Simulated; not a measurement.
# Ti₂O: a line through an energy map

How does the energy of Ti2O (P-3m1, No. 164; 3 atoms in the cell) vary with lattice constant c, at lattice constant a (and b) = 2.924 Å?

Method: DFT PBE+U, scalar-relativistic, plane waves, PAW.

16 further runs of the same task are left out: 1 for a known fault of the program, 15 set aside as unsound or not needed. Runs told in other sessions of the task aren't counted.

## Step 1: The starting structure

Symmetry: P-3m1, No. 164, trigonal system. Conventional cell: a = 2.994 Å, b = 2.994 Å, c = 4.887 Å, α = 90.00°, β = 90.00°, γ = 120.00°. Ti (site symmetry 3m) is surrounded by 3 O at 2.17 Å. O (site symmetry -3m) is surrounded by 6 Ti at 2.17 Å.

Structure file:

```xyz
3
Lattice="2.9938 0.0000 0.0000 -1.4969 2.5927 0.0000 0.0000 0.0000 4.8875" Properties=species:S:1:pos:R:3 pbc="T T T"
Ti    1.4969    0.8642    1.3139
Ti    0.0000    1.7285    3.5735
O     0.0000    0.0000    0.0000
```

This cell was relaxed beforehand with the same method: volume 12.65 Å³/atom, gap on the mesh none (metal).

## Step 2: What is varied

The energy is mapped over the lattice constants a and c of the conventional cell.

First coordinate, lattice constant a (and b): 7 values from 2.784 to 3.203 Å. Second coordinate, lattice constant c: 7 values from 4.643 to 5.132 Å.

Nothing else is relaxed (fractional coordinates fixed). Energies count from the relaxed crystal. Points are written as (first, second).

## Step 3: The run at (2.924 Å, 4.643 Å)

The input, input.yaml:

```yaml
crystal:
  lattice:
    - [2.924, 0.0, 0.0]
    - [-1.462, 2.5322582807, 0.0]
    - [0.0, 0.0, 4.6431]
  atoms:
    - { symbol: Ti, position: [0.6666666667, 0.3333333333, 0.2688408498] }
    - { symbol: Ti, position: [0.3333333333, 0.6666666667, 0.7311591502] }
    - { symbol: O, position: [0.0, 0.0, 0.0] }
basis:
  ecutwfc: 520.0
kpoints:
  mp_grid: { grid: [15, 15, 8] }
hamiltonian:
  xc: pbe
  pseudopotentials: { kind: paw, paw: { folder: soft_1 } }
  hubbard: { sites: [{ species: Ti, l: d, u_eff: 4.0 }] }
scf:
  occupations: { method: gaussian, width: 0.15 }
output:
  forces: true
  stress: true
  eigenvalues: true
```

Started as:

```console
$ dft run input.yaml --threads 2 --pin off --max-ram 4096MiB --backend cpu --events-out ev --progress --plain --runs-dir out
```

The program printed, cut to the lines that bear on the results:

```text
Warning: RAYON_NUM_THREADS=2 ignored (pool sized by the plan → 2); use --threads N
Ti: projections on atomic orbitals take those of the free atom [Ne] 3s2 3p6 3d2 4s2, of charge +0.00 (hamiltonian.pseudopotentials.projection_atoms); the dataset's partial waves leave at most 4.5e-7 of an orbital's norm unspanned inside its sphere
O: projections on atomic orbitals take those of the free atom [He] 2s2 2p4, of charge +0.00 (hamiltonian.pseudopotentials.projection_atoms); the dataset's partial waves leave at most 1.9e-8 of an orbital's norm unspanned inside its sphere
[...]
Pseudopotentials: kind: paw
Pseudopotential: Ti, paw, valence charge 12, recommended cutoff 420 eV (normal), <dir>
Pseudopotential: O, paw, valence charge 6, recommended cutoff 420 eV (normal), <dir>
Functional definition: PBE
[...]
Crystal: 3 atoms, lattice volume = 34.379 Å³
Basis set: ecut = 520 eV, 941 PW (Γ), exchange–correlation on 48×48×72 points (8 copies of the dense FFT grid, shifted against one another)
Bands: 19, of which v1, the nominal top of the filled ones, is band 15 counted from 1 (14 counted from 0)
Symmetry: 12 space group operations
Space group: P-3m1 (ITA 164), of the structure as read, at distance tolerance 3.3e-5 Å
k-points: 192 of 1800
[...]
SCF iter   1: F=—  HF=-5564.049146 eV  |F-HF|=—  |Δ(HF+E_count)|=         —  Δρ=1.33e-1  dr2=1.31e1  ethr=3.10e-3  ⟨swp⟩=3.7  Hψ=13849  notcnv=0
[...]
SCF iter   9: F=-5561.440575 eV  HF=-5561.440575 eV  |F-HF|=3.29e-8  |Δ(HF+E_count)|=   3.55e-6  Δρ=1.35e-5  dr2=3.80e-8  ethr=3.33e-10  ⟨swp⟩=5.9  Hψ=20343  notcnv=0
[...]
SCF converged after 9 iterations
Free energy (F): -5561.440575 eV
[...]
E sigma→0 (E₀):  -5561.434871 eV
Entropy (-TS):   -0.011409 eV (-3.803 meV/atom)
Fermi energy:    16.889296 eV
[...]
--- Forces (eV/Å), atoms counted from 1 ---
  atom   1  Ti     0.00000000     0.00000000    -0.03029946
  atom   2  Ti     0.00000000    -0.00000000     0.03029946
  atom   3  O      0.00000000     0.00000000     0.00000000
[...]
--- Stress (GPa, compression-positive) ---
       18.144273       0.000000       0.000000
        0.000000      18.144273       0.000000
        0.000000       0.000000      25.811218
  P = ⅓ Tr σ = 20.6999 GPa (206.999 kbar)
--- Band table (eV; the first three rows and the last of 192) ---
  k-point 0: bands = ["-41.1356", "-40.9564", "-17.8363", "-17.1165", "-17.1165", "-17.0054", "-17.0054", "-16.9383", "-4.8167", "8.6366", "10.3452", "10.3452", "12.6123", "16.4603", "16.9204", "17.4515", "17.4515", "18.0928", "18.0928"]
[...]
Occupation matrices written to <dir>
```

Run time: 14 s. Hardware: 2 threads of Arm Neoverse N1, shared host; peak memory 0.54 GiB.

That is 75 meV/atom from the zero.

## Step 4: Grid point (2.924 Å, 4.724 Å)

input.yaml, as its differences from that of step 3:

```diff
@@ -4,3 +4,3 @@
     - [-1.462, 2.5322582807, 0.0]
-    - [0.0, 0.0, 4.6431]
+    - [0.0, 0.0, 4.7245]
   atoms:
```

Started as:

```console
$ dft run input.yaml --threads 2 --pin off --max-ram 4096MiB --backend cpu --events-out ev --progress --plain --runs-dir out
```

The program printed, cut to the lines that bear on the results:

```text
Warning: RAYON_NUM_THREADS=2 ignored (pool sized by the plan → 2); use --threads N
Ti: projections on atomic orbitals take those of the free atom [Ne] 3s2 3p6 3d2 4s2, of charge +0.00 (hamiltonian.pseudopotentials.projection_atoms); the dataset's partial waves leave at most 4.5e-7 of an orbital's norm unspanned inside its sphere
O: projections on atomic orbitals take those of the free atom [He] 2s2 2p4, of charge +0.00 (hamiltonian.pseudopotentials.projection_atoms); the dataset's partial waves leave at most 1.9e-8 of an orbital's norm unspanned inside its sphere
[...]
[... 4 set-up lines as earlier in the session ...]
[...]
Crystal: 3 atoms, lattice volume = 34.982 Å³
[...]
SCF converged after 9 iterations
Free energy (F): -5561.523132 eV
[...]
E sigma→0 (E₀):  -5561.516772 eV
Entropy (-TS):   -0.012719 eV (-4.240 meV/atom)
Fermi energy:    16.563690 eV
[...]
--- Forces (eV/Å), atoms counted from 1 ---
  atom   1  Ti     0.00000000    -0.00000000     0.06772314
  atom   2  Ti     0.00000000     0.00000000    -0.06772314
  atom   3  O      0.00000000     0.00000000     0.00000000
[...]
--- Stress (GPa, compression-positive) ---
       15.476350       0.000000       0.000000
        0.000000      15.476350       0.000000
        0.000000       0.000000      18.207877
  P = ⅓ Tr σ = 16.3869 GPa (163.869 kbar)
--- Band table (eV; the first three rows and the last of 192) ---
  k-point 0: bands = ["-41.4851", "-41.3266", "-18.1506", "-17.4616", "-17.4616", "-17.3649", "-17.3649", "-17.3284", "-5.0576", "8.3971", "10.1844", "10.1844", "12.2277", "16.1111", "16.5240", "17.1328", "17.1328", "17.7483", "17.7483"]
[...]
Occupation matrices written to <dir>
```

Run time: 14 s. Hardware: 2 threads of Arm Neoverse N1, shared host; peak memory 0.54 GiB.

On the map this point reads 48 meV/atom.

## Step 5: Grid point (2.924 Å, 4.806 Å)

input.yaml, as its differences from that of step 4:

```diff
@@ -4,3 +4,3 @@
     - [-1.462, 2.5322582807, 0.0]
-    - [0.0, 0.0, 4.7245]
+    - [0.0, 0.0, 4.806]
   atoms:
@@ -23 +23,5 @@
   eigenvalues: true
+  write_density: true
+  write_potential: true
+  elf: true
+  volumetric_format: npy
```

Started as:

```console
$ dft run input.yaml --threads 2 --pin off --max-ram 4096MiB --backend cpu --events-out ev --progress --plain --runs-dir out
```

The program printed, cut to the lines that bear on the results:

```text
Warning: RAYON_NUM_THREADS=2 ignored (pool sized by the plan → 2); use --threads N
Ti: projections on atomic orbitals take those of the free atom [Ne] 3s2 3p6 3d2 4s2, of charge +0.00 (hamiltonian.pseudopotentials.projection_atoms); the dataset's partial waves leave at most 4.5e-7 of an orbital's norm unspanned inside its sphere
O: projections on atomic orbitals take those of the free atom [He] 2s2 2p4, of charge +0.00 (hamiltonian.pseudopotentials.projection_atoms); the dataset's partial waves leave at most 1.9e-8 of an orbital's norm unspanned inside its sphere
[...]
[... 4 set-up lines as earlier in the session ...]
[...]
Crystal: 3 atoms, lattice volume = 35.585 Å³
[...]
SCF converged after 10 iterations
Free energy (F): -5561.578517 eV
[...]
E sigma→0 (E₀):  -5561.571466 eV
Entropy (-TS):   -0.014103 eV (-4.701 meV/atom)
Fermi energy:    16.242573 eV
[...]
--- Forces (eV/Å), atoms counted from 1 ---
  atom   1  Ti     0.00000000     0.00000000     0.14341487
  atom   2  Ti     0.00000000    -0.00000000    -0.14341487
  atom   3  O      0.00000000     0.00000000     0.00000000
[...]
--- Stress (GPa, compression-positive) ---
       13.038466      -0.000000       0.000000
        0.000000      13.038466       0.000000
        0.000000       0.000000      11.324136
  P = ⅓ Tr σ = 12.4670 GPa (124.670 kbar)
--- Band table (eV; the first three rows and the last of 192) ---
  k-point 0: bands = ["-41.8264", "-41.6861", "-18.4595", "-17.7980", "-17.7980", "-17.7139", "-17.7139", "-17.7081", "-5.2850", "8.1669", "10.0342", "10.0342", "11.8564", "15.7667", "16.1410", "16.8174", "16.8174", "17.4111", "17.4111"]
[...]
Occupation matrices written to <dir>
```

It took 16 s on 2 threads of Arm Neoverse N1, shared host; peak memory 0.53 GiB.

Density in a lattice plane of the grid's cell (edges 2.92 and 4.81 Å, at 0.000 of the third edge), which holds O.

Values in e/Å³, 12 rows by 8 columns:
```
4.46 2.53 0.75 0.26 0.17 0.26 0.75 2.53
0.83 0.61 0.34 0.31 0.36 0.31 0.34 0.61
0.22 0.21 0.26 0.51 0.74 0.51 0.26 0.21
0.16 0.17 0.23 0.43 0.60 0.43 0.23 0.17
0.17 0.18 0.21 0.26 0.30 0.26 0.21 0.18
0.18 0.18 0.20 0.23 0.24 0.23 0.20 0.18
0.17 0.18 0.21 0.26 0.30 0.26 0.21 0.18
0.16 0.17 0.23 0.43 0.60 0.43 0.23 0.17
0.22 0.21 0.26 0.51 0.74 0.51 0.26 0.21
0.83 0.61 0.34 0.31 0.36 0.31 0.34 0.61
4.46 2.53 0.75 0.26 0.17 0.26 0.75 2.53
8.75 4.94 1.17 0.29 0.16 0.29 1.17 4.94
```
Columns run along the first of these edges and rows up along the second, over one cell in 8 and 12 even steps from the bottom left corner. Atoms in the plane (fractional): O at (0.00, 0.00).

ELF in the same plane.

Ten even steps from ' ' (0.05) to '@' (0.80):
```
++##@@@@##--      --##@@@@##
@@@@@@%%==..      ..==%%@@@@
@@@@##==..          ..==##@@
++++--..    ..::..    ..--++
::::..    ..------..    ..::
::....    ..------..    ....
==--::........::........::--
****==--..............--==**
####**++--::::..::::--++**##
%%%%##**++--::::::--++**##%%
####**++--::::..::::--++**##
****==--..............--==**
==--::........::........::--
::....    ..------..    ....
::::..    ..------..    ..::
++++--..    ..::..    ..--++
@@@@##==..          ..==##@@
@@@@@@%%==..      ..==%%@@@@
++##@@@@##--      --##@@@@##
::++@@@@%%==..  ..==%%@@@@++
```
Columns run along the first of these edges and rows up along the second, over one cell in 14 and 20 even steps from the bottom left corner. Atoms in the plane (fractional): O at (0.00, 0.00).

Both are smooth fields of the valence electrons: close to the nuclei they are not physical.

Outside the cores ELF peaks at 0.86 between the atoms, 1.7 Å from Ti; 0.81 in the shell around O, 0.6 Å from O.

On the map this point reads 29 meV/atom.

## Step 6: Grid point (2.924 Å, 4.887 Å)

input.yaml, as its differences from that of step 5:

```diff
@@ -4,3 +4,3 @@
     - [-1.462, 2.5322582807, 0.0]
-    - [0.0, 0.0, 4.806]
+    - [0.0, 0.0, 4.8874565689]
   atoms:
@@ -23,5 +23 @@
   eigenvalues: true
-  write_density: true
-  write_potential: true
-  elf: true
-  volumetric_format: npy
```

Started as:

```console
$ dft run input.yaml --threads 2 --pin off --max-ram 4096MiB --backend cpu --events-out ev --progress --plain --runs-dir out
```

The program printed, cut to the lines that bear on the results:

```text
[...]
SCF converged after 10 iterations
Free energy (F): -5561.609291 eV
[...]
E sigma→0 (E₀):  -5561.601533 eV
Entropy (-TS):   -0.015515 eV (-5.172 meV/atom)
Fermi energy:    15.926576 eV
[...]
--- Forces (eV/Å), atoms counted from 1 ---
  atom   1  Ti     0.00000000     0.00000000     0.19844522
  atom   2  Ti     0.00000000    -0.00000000    -0.19844522
  atom   3  O      0.00000000    -0.00000000     0.00000000
[...]
--- Stress (GPa, compression-positive) ---
       10.807311      -0.000000       0.000000
        0.000000      10.807311       0.000000
        0.000000       0.000000       5.133705
  P = ⅓ Tr σ = 8.9161 GPa (89.161 kbar)
--- Band table (eV; the first three rows and the last of 192) ---
  k-point 0: bands = ["-42.1594", "-42.0352", "-18.7633", "-18.1257", "-18.1257", "-18.0774", "-18.0526", "-18.0526", "-5.4984", "7.9463", "9.8950", "9.8950", "11.4977", "15.4277", "15.7709", "16.5061", "16.5061", "17.0808", "17.0808"]
[...]
Occupation matrices written to <dir>
```

Wall time 15 s (2 threads of Arm Neoverse N1, shared host); peak memory 0.55 GiB.

That is 19 meV/atom from the zero.

## Step 7: Point (2.924 Å, 4.969 Å)

input.yaml, as its differences from that of step 6:

```diff
@@ -4,3 +4,3 @@
     - [-1.462, 2.5322582807, 0.0]
-    - [0.0, 0.0, 4.8874565689]
+    - [0.0, 0.0, 4.9689]
   atoms:
```

Started as:

```console
$ dft run input.yaml --threads 2 --pin off --max-ram 4096MiB --backend cpu --events-out ev --progress --plain --runs-dir out
```

The program printed, cut to the lines that bear on the results:

```text
Warning: RAYON_NUM_THREADS=2 ignored (pool sized by the plan → 2); use --threads N
Ti: projections on atomic orbitals take those of the free atom [Ne] 3s2 3p6 3d2 4s2, of charge +0.00 (hamiltonian.pseudopotentials.projection_atoms); the dataset's partial waves leave at most 4.5e-7 of an orbital's norm unspanned inside its sphere
O: projections on atomic orbitals take those of the free atom [He] 2s2 2p4, of charge +0.00 (hamiltonian.pseudopotentials.projection_atoms); the dataset's partial waves leave at most 1.9e-8 of an orbital's norm unspanned inside its sphere
[...]
[... 4 set-up lines as earlier in the session ...]
[...]
Crystal: 3 atoms, lattice volume = 36.791 Å³
[...]
SCF converged after 10 iterations
Free energy (F): -5561.617973 eV
[...]
E sigma→0 (E₀):  -5561.609519 eV
Entropy (-TS):   -0.016907 eV (-5.636 meV/atom)
Fermi energy:    15.616741 eV
[...]
--- Forces (eV/Å), atoms counted from 1 ---
  atom   1  Ti     0.00000000     0.00000000     0.23131587
  atom   2  Ti     0.00000000     0.00000000    -0.23131587
  atom   3  O      0.00000000     0.00000000     0.00000000
[...]
--- Stress (GPa, compression-positive) ---
        8.760006       0.000000      -0.000000
        0.000000       8.760006       0.000000
        0.000000      -0.000000      -0.419762
  P = ⅓ Tr σ = 5.7001 GPa (57.001 kbar)
--- Band table (eV; the first three rows and the last of 192) ---
  k-point 0: bands = ["-42.4846", "-42.3745", "-19.0621", "-18.4452", "-18.4452", "-18.4370", "-18.3816", "-18.3816", "-5.6983", "7.7351", "9.7663", "9.7663", "11.1505", "15.0938", "15.4128", "16.1994", "16.1994", "16.7571", "16.7571"]
[...]
Occupation matrices written to <dir>
```

It took 15 s on 2 threads of Arm Neoverse N1, shared host; peak memory 0.55 GiB.

That is 16 meV/atom from the zero.

## Step 8: Grid point (2.924 Å, 5.132 Å)

input.yaml, as its differences from that of step 7:

```diff
@@ -4,3 +4,3 @@
     - [-1.462, 2.5322582807, 0.0]
-    - [0.0, 0.0, 4.9689]
+    - [0.0, 0.0, 5.1318]
   atoms:
```

Started as:

```console
$ dft run input.yaml --threads 2 --pin off --max-ram 4096MiB --backend cpu --events-out ev --progress --plain --runs-dir out
```

The program printed, cut to the lines that bear on the results:

```text
[...]
SCF converged after 11 iterations
Free energy (F): -5561.578050 eV
[...]
E sigma→0 (E₀):  -5561.568297 eV
Entropy (-TS):   -0.019506 eV (-6.502 meV/atom)
Fermi energy:    15.018737 eV
[...]
--- Forces (eV/Å), atoms counted from 1 ---
  atom   1  Ti     0.00000000     0.00000000     0.22668113
  atom   2  Ti     0.00000000    -0.00000000    -0.22668113
  atom   3  O      0.00000000     0.00000000     0.00000000
[...]
--- Stress (GPa, compression-positive) ---
        5.147250       0.000000       0.000000
        0.000000       5.147250      -0.000000
        0.000000       0.000000      -9.834467
  P = ⅓ Tr σ = 0.1533 GPa (1.533 kbar)
--- Band table (eV; the first three rows and the last of 192) ---
  k-point 0: bands = ["-43.1126", "-43.0259", "-19.6456", "-19.1285", "-19.0609", "-19.0609", "-19.0128", "-19.0128", "-6.0581", "7.3391", "9.5395", "9.5395", "10.4865", "14.4413", "14.7279", "15.6009", "15.6009", "16.1279", "16.1279"]
[...]
Occupation matrices written to <dir>
```

Run time: 16 s. Hardware: 2 threads of Arm Neoverse N1, shared host; peak memory 0.56 GiB.

Energy on the map's scale: 29 meV/atom.

## Step 9: What came out

| lattice constant c (Å) | step | energy (meV/atom) | slope (meV/atom per Å) | pressure (GPa) | largest force on an atom (eV/Å) |
| --- | --- | --- | --- | --- | --- |
| 4.643 | 3 | 75 | −398 | 20.7 | 0.03 |
| 4.724 | 4 | 48 | −280 | 16.4 | 0.07 |
| 4.806 | 5 | 29 | −174 | 12.5 | 0.14 |
| 4.887 | 6 | 19 | −79 | 8.9 | 0.20 |
| 4.969 | 7 | 16 | 6 | 5.7 | 0.23 |
| 5.050 | – | 20 | 83 | 2.8 | 0.24 |
| 5.132 | 8 | 29 | 151 | 0.2 | 0.23 |

Energies count from the relaxed crystal. Rows without a step come from runs not printed here or follow by symmetry. Slopes come from the forces (and the stress, where the cell changes), not from differences of energies.

In words: The lowest point computed on the line is at 4.969 Å, 16 meV/atom from the zero. Energies and slopes round the minimum, fitted together, put the minimum at 4.9624 Å, with a curvature of about 1000 meV/atom per Å². The highest point computed, at 4.643 Å, lies 59 meV/atom above the lowest. This is one cut through a surface in two coordinates; the map's lowest point lies off it. With the other coordinates free, the energies away from the reference would be the same or lower. The final runs have no spin polarisation, so a magnetic state may lie lower.
